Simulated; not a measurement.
## Molecular dynamics of CsCaH3

The input (input.yaml):

```yaml
crystal:
  lattice:
    - [-4.621186, 4.621186, 4.621186]
    - [4.621186, -4.621186, 4.621186]
    - [4.621186, 4.621186, -4.621186]
  atoms:
    - { symbol: Cs, position: [0.01535434, -0.02108811, -0.0109885] }
    - { symbol: Ca, position: [0.44237203, 0.48293083, 0.42070063] }
    - { symbol: H, position: [0.3409151, 0.53333597, 0.2185444] }
    - { symbol: H, position: [0.48965156, 0.21198634, 0.14950807] }
    - { symbol: H, position: [0.34739021, 0.27117716, 0.53482687] }
    - { symbol: Cs, position: [0.51626819, 0.49063295, -0.01426562] }
    - { symbol: Ca, position: [-0.01858207, 0.03733005, 0.45270785] }
    - { symbol: H, position: [0.75991255, 0.10617796, 0.21550423] }
    - { symbol: H, position: [-0.07527167, 0.72766329, 0.28158229] }
    - { symbol: H, position: [0.8021551, 0.83684651, 0.51723614] }
    - { symbol: Cs, position: [0.51606281, 0.01154131, 0.5552235] }
    - { symbol: Ca, position: [0.0328635, 0.50813625, -0.00402129] }
    - { symbol: H, position: [0.77592611, 0.52179315, 0.77696725] }
    - { symbol: H, position: [-0.06839733, 0.20842046, 0.68728901] }
    - { symbol: H, position: [0.89506698, 0.26873346, 0.07638425] }
    - { symbol: Cs, position: [0.01983486, 0.4734093, 0.52694805] }
    - { symbol: Ca, position: [0.47959752, 0.00601357, -0.09063367] }
    - { symbol: H, position: [0.23883938, 0.07889924, 0.75949559] }
    - { symbol: H, position: [0.55095534, 0.74965939, 0.73676332] }
    - { symbol: H, position: [0.2482778, 0.75214013, -0.05042597] }
basis:
  ecutwfc: 420.0
kpoints:
  mp_grid: { grid: [2, 2, 2] }
hamiltonian:
  xc: lda
scf:
  occupations: { method: fermi_dirac, width: 0.3 }
  lower_state_search: "off"
md:
  timestep: 0.38
  n_steps: 189
  ensemble: nvt_langevin
  temperature: 2800.0
  initial_velocities: maxwell_boltzmann
  seed: 778683
  friction: 0.02
  temperature_schedule:
    - { n_steps: 142, end_temperature: 300.0 }
    - { n_steps: 47, end_temperature: 300.0 }
```

Launched with:

```bash
$ dft run input.yaml --threads 1 --pin off --max-ram 3072MiB --backend cpu --events-out ev --progress --plain --runs-dir out
```

It goes on from the last frame of an earlier run, with new velocities.

Output, in part (step lines):

```
md step     0: t =     0.00 fs  T =  2660.0 K (target 2800.0 K)  F+E_penalty+E_count = -29301.24278789 eV  E_kin = 6.876632 eV  (7 SCF iters)
md step     1: t =     0.38 fs  T =  2684.8 K (target 2791.2 K)  F+E_penalty+E_count = -29301.23627254 eV  E_kin = 6.940705 eV  (6 SCF iters)
md step     2: t =     0.76 fs  T =  2711.3 K (target 2773.6 K)  F+E_penalty+E_count = -29301.22001136 eV  E_kin = 7.009162 eV  (6 SCF iters)
md step     3: t =     1.14 fs  T =  2459.6 K (target 2756.0 K)  F+E_penalty+E_count = -29301.20667765 eV  E_kin = 6.358594 eV  (6 SCF iters)
md step     4: t =     1.52 fs  T =  2612.6 K (target 2738.4 K)  F+E_penalty+E_count = -29301.19812226 eV  E_kin = 6.754059 eV  (6 SCF iters)
md step     5: t =     1.90 fs  T =  2642.3 K (target 2720.8 K)  F+E_penalty+E_count = -29301.18756249 eV  E_kin = 6.830857 eV  (5 SCF iters)
md step     6: t =     2.28 fs  T =  2717.1 K (target 2703.2 K)  F+E_penalty+E_count = -29301.17588875 eV  E_kin = 7.024185 eV  (5 SCF iters)
md step     7: t =     2.66 fs  T =  2651.4 K (target 2685.6 K)  F+E_penalty+E_count = -29301.16530143 eV  E_kin = 6.854359 eV  (5 SCF iters)
[... lines left out ...]
md step   188: t =    71.44 fs  T =  1386.8 K (target 300.0 K)  F+E_penalty+E_count = -29303.04181942 eV  E_kin = 3.585040 eV  (4 SCF iters)
md step   189: t =    71.82 fs  T =  1408.4 K (target 300.0 K)  F+E_penalty+E_count = -29303.10526663 eV  E_kin = 3.641002 eV  (6 SCF iters)
```

The steps, from the saved trajectory:

| time (fs) | T (K) | potential energy less start (eV) |
| --- | --- | --- |
| 0.0 | 2660 | 0.000 |
| 2.3 | 2717 | 0.067 |
| 4.6 | 2482 | 0.155 |
| 6.8 | 2324 | 0.700 |
| 9.1 | 2012 | 1.394 |
| 11.4 | 2094 | 1.522 |
| 13.7 | 2259 | 1.023 |
| 16.0 | 2435 | 0.687 |
| 18.2 | 2284 | 0.473 |
| 20.5 | 2262 | 0.330 |
| 22.8 | 2286 | 0.413 |
| 25.1 | 2143 | 0.754 |
| 27.4 | 1705 | 1.158 |
| 29.6 | 1715 | 1.449 |
| 31.9 | 1967 | 1.485 |
| 34.2 | 1874 | 1.538 |
| 36.5 | 1857 | 1.461 |
| 38.8 | 1878 | 1.054 |
| 41.0 | 2275 | 0.201 |
| 43.3 | 2326 | -0.429 |
| 45.6 | 2216 | -0.735 |
| 47.9 | 2180 | -0.871 |
| 50.2 | 2014 | -0.898 |
| 52.4 | 1837 | -0.895 |
| 54.7 | 1819 | -0.858 |
| 57.0 | 1599 | -0.665 |
| 59.3 | 1416 | -0.525 |
| 61.6 | 1329 | -0.605 |
| 63.8 | 1411 | -0.907 |
| 66.1 | 1425 | -1.243 |
| 68.4 | 1375 | -1.455 |
| 70.7 | 1321 | -1.684 |

All steps were run. The schedule's set-point averaged 509 K over the second half and the system 1764 K, so it lags behind the ramp. A run of 0.072 ps of so small a system gives no equilibrium averages.

Mean squared displacements from the first frame to the last, about the centre of mass: Cs 0.09 Å², Ca 0.40 Å², H 0.44 Å².

Last frame:

```xyz
20
Lattice="-4.6212 4.6212 4.6212 4.6212 -4.6212 4.6212 4.6212 4.6212 -4.6212" Properties=species:S:1:pos:R:3
Cs -0.359 -0.225 -0.134
Ca 1.767 2.181 2.073
H 1.957 0.077 2.295
H -0.060 2.144 2.275
H 2.735 2.876 -0.342
Cs -0.186 0.040 4.975
Ca 2.410 2.322 -2.540
H -1.846 4.233 2.254
H 4.727 -2.080 1.867
H 2.627 1.791 4.592
Cs 0.481 4.809 -0.082
Ca 2.235 -2.268 1.910
H 2.086 4.810 1.860
H 4.612 2.187 -2.172
H -2.582 2.345 4.491
Cs 4.599 0.342 -0.022
Ca -2.244 2.135 2.188
H 2.450 4.499 -2.084
H 4.396 2.666 2.022
H 2.370 -2.680 4.380
```

Time of the run: 24 min on 1 thread of Arm Neoverse V1, on a shared host, peak memory 0.77 GiB.
